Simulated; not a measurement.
# Molecular dynamics of Ce$_{2}$Si$_{4}$HRu$_{6}$

Input file:

```yaml
accuracy: low
crystal:
  lattice:
    - [5.629794, 0.0, 0.0]
    - [-2.814897, 4.875545, 0.0]
    - [0.0, 0.0, 7.201618]
  atoms:
    - { symbol: Ce, position: [0.00029487, 0.00257515, 0.00192266] }
    - { symbol: Si, position: [0.28402658, 0.64370323, 0.00173223] }
    - { symbol: Si, position: [0.71652753, 0.35995801, 0.00171992] }
    - { symbol: Ru, position: [0.0002578, 0.48696665, 0.28287999] }
    - { symbol: Ru, position: [0.51757837, 0.52013371, 0.23431765] }
    - { symbol: Ru, position: [0.48300326, 0.00286134, 0.23430586] }
    - { symbol: Ce, position: [0.0002754, -0.04782948, 0.50182308] }
    - { symbol: Si, position: [0.39335151, 0.7040709, 0.50174257] }
    - { symbol: Si, position: [0.60721198, 0.31097655, 0.50175301] }
    - { symbol: Ru, position: [0.00029155, 0.48646617, 0.72080756] }
    - { symbol: Ru, position: [0.51910953, 0.52136966, 0.76913111] }
    - { symbol: Ru, position: [0.48143654, 0.00252857, 0.76913567] }
    - { symbol: H, position: [0.00036809, 0.34546865, 0.5017932] }
basis:
  ecutwfc: 420.0
kpoints:
  mp_grid: { grid: [3, 3, 2] }
hamiltonian:
  xc: pbe
scf:
  occupations: { method: fermi_dirac, width: 0.05 }
  lower_state_search: "off"
md:
  timestep: 0.5
  n_steps: 260
  ensemble: nvt_langevin
  temperature: 900.0
  initial_velocities: maxwell_boltzmann
  seed: 822555
  friction: 0.02
```

Command:

```bash
$ dft run input.yaml --threads 2 --pin off --max-ram 5120MiB --backend cpu --events-out ev --progress --plain --runs-dir out
```

It starts from a relaxed structure.

Output, in part (step lines):

```
md step     0: t =     0.00 fs  T =   830.8 K  F+E_penalty+E_count = -50990.35448428 eV  E_kin = 1.396008 eV  (9 SCF iters)
md step     1: t =     0.50 fs  T =   830.0 K  F+E_penalty+E_count = -50990.35282902 eV  E_kin = 1.394739 eV  (7 SCF iters)
md step     2: t =     1.00 fs  T =   774.6 K  F+E_penalty+E_count = -50990.34863133 eV  E_kin = 1.301562 eV  (7 SCF iters)
md step     3: t =     1.50 fs  T =   697.7 K  F+E_penalty+E_count = -50990.34228958 eV  E_kin = 1.172408 eV  (6 SCF iters)
md step     4: t =     2.00 fs  T =   690.6 K  F+E_penalty+E_count = -50990.33394112 eV  E_kin = 1.160404 eV  (7 SCF iters)
md step     5: t =     2.50 fs  T =   739.5 K  F+E_penalty+E_count = -50990.32324140 eV  E_kin = 1.242591 eV  (4 SCF iters)
md step     6: t =     3.00 fs  T =   716.1 K  F+E_penalty+E_count = -50990.31070706 eV  E_kin = 1.203397 eV  (4 SCF iters)
md step     7: t =     3.50 fs  T =   749.1 K  F+E_penalty+E_count = -50990.29741830 eV  E_kin = 1.258851 eV  (4 SCF iters)
[... lines left out ...]
md step   258: t =   129.00 fs  T =   941.7 K  F+E_penalty+E_count = -50989.20127320 eV  E_kin = 1.582407 eV  (4 SCF iters)
md step   259: t =   129.50 fs  T =   955.2 K  F+E_penalty+E_count = -50989.19378995 eV  E_kin = 1.605059 eV  (4 SCF iters)
md step   260: t =   130.00 fs  T =   976.2 K  F+E_penalty+E_count = -50989.18346508 eV  E_kin = 1.640328 eV  (7 SCF iters)
```

The steps, from the saved trajectory:

```
time (fs)  T (K)  potential energy less start (eV)
        0    831                             0.000
        4    743                             0.071
        8    793                             0.185
       12    757                             0.393
       16    534                             0.638
       20    560                             0.803
       24    528                             0.896
       28    606                             0.968
       32    736                             0.973
       36    695                             0.923
       40    600                             0.921
       44    619                             0.890
       48    663                             0.872
       52    855                             0.967
       56    725                             1.059
       60    873                             1.032
       64    844                             1.171
       68    787                             1.347
       72    821                             1.420
       76    829                             1.559
       80    780                             1.645
       84    901                             1.518
       88    928                             1.456
       92    849                             1.349
       96    831                             1.409
      100    835                             1.427
      104    904                             1.444
      108    875                             1.379
      112    874                             1.211
      116    856                             1.496
      120    863                             1.543
      124    916                             1.418
      128    957                             1.154
```

The run went to its last step. A run of 0.13 ps of so small a system gives no equilibrium averages. Limits of this set-up: coarse k mesh, odd electron count without spin, magnetic elements without spin, a small cell, in which the defect meets its images, a typed lattice constant that wasn't relaxed here, low accuracy level.

Mean squared displacements from the first frame to the last, about the centre of mass: Ce 0.13 Å², Si 0.08 Å², Ru 0.04 Å², H 2.69 Å².

Last frame:

```xyz
13
Lattice="5.6298 0.0000 0.0000 -2.8149 4.8755 0.0000 0.0000 0.0000 7.2016" Properties=species:S:1:pos:R:3
Ce -0.113 0.025 0.268
Si -0.181 3.057 0.012
Si 2.546 1.675 -0.076
Ru -1.380 2.301 1.884
Ru 1.448 2.553 1.623
Ru 2.686 0.022 1.533
Ce 0.476 -0.177 3.789
Si 0.217 3.381 3.441
Si 2.675 1.705 3.540
Ru -1.500 2.187 5.351
Ru 1.180 2.475 5.399
Ru 2.627 0.053 5.326
H -1.316 0.662 2.349
```

Run time: 17 min on 2 threads of Intel(R) Xeon(R) Platinum 8488C (Sapphire Rapids) (shared host), peak memory 0.76 GiB.
